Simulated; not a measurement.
# MnPt2: the effect of fixed moment

Crystal: MnPt2.

```
Pt Mn
1.0
     2.85840    0.00000    0.00000
    -1.42920    2.47545    0.00000
     0.00000    0.00000    6.53250
Pt Mn
2 1
Direct
  0.66667 0.33333 0.31621
  0.33333 0.66667 0.68379
  0.00000 0.00000 0.00000
```

The cell comes from a database or a generator and needn't be the stable form of this composition.

Alike in all runs:

* Program: an electronic-structure code
* Task: single point
* Functional: PBE
* Potentials or basis: built-in PAW
* Cutoff: 420 eV (not typed: the program's choice for these potentials)
* k mesh: 9 × 9 × 4
* Occupations: fermi-dirac, width 0.05 eV

```tsv
fixed moment	spin	starting moments	energy over the lowest run (meV/atom)	pressure (GPa)	largest force (eV/Å)
0	collinear spin, program default start	-	276.1	-17.0	0.33
1	collinear spin, ferromagnetic start	[0.0, 0.0, 1.0] μB	225.1	-13.9	0.29
2	collinear spin, ferromagnetic start	[0.0, 0.0, 2.0] μB	?	?	?
3	collinear spin, ferromagnetic start	[0.0, 0.0, 3.0] μB	59.2	-6.4	0.05
4	collinear spin, ferromagnetic start	[0.0, 0.0, 4.0] μB	0.0	-2.5	0.05
5	collinear spin, ferromagnetic start	[0.0, 0.0, 5.0] μB	3.0	1.0	0.06
6	collinear spin, ferromagnetic start	[0.0, 0.0, 6.0] μB	215.6	5.9	0.29
8	collinear spin, ferromagnetic start	[0.0, 0.0, 8.0] μB	1363.4	22.9	1.44
```

What does the run with fixed moment 2 give?

Energy over the lowest run 144.9 meV/atom; pressure -10.5 GPa; largest force 0.17 eV/Å.

Worked out: A parabola through the other rows of the energy over the lowest run, of slope -111 meV/atom per unit of fixed moment there, gives -41.2 meV/atom, against the run's 144.9. A parabola through the other rows of the pressure, of slope 3.24 GPa per unit of fixed moment there, gives -11.3 GPa, against the run's -10.5. A parabola through the other rows of the largest force, of slope -0.115 eV/Å per unit of fixed moment there, gives 0.00 eV/Å, against the run's 0.17.

Caveats: the total moment is fixed, so each spin has its own Fermi level; the thresholds are loose for stress; forces of over 1 eV/Å show positions far from the minimum, so gaps and moduli don't describe the material at rest (some runs).

Timing: 8 timed runs behind this (PBE single point; inputs of 3 atoms) took 3.4 to 9.1 s of wall time each (median 7.2 s), on 2 threads of Arm Neoverse V1. Launch command: `dft run input.yaml --threads 2 --pin off --max-ram 5632MiB --backend cpu --events-out ev --progress --plain --runs-dir out`. The hosts were shared, and the program was a development build.
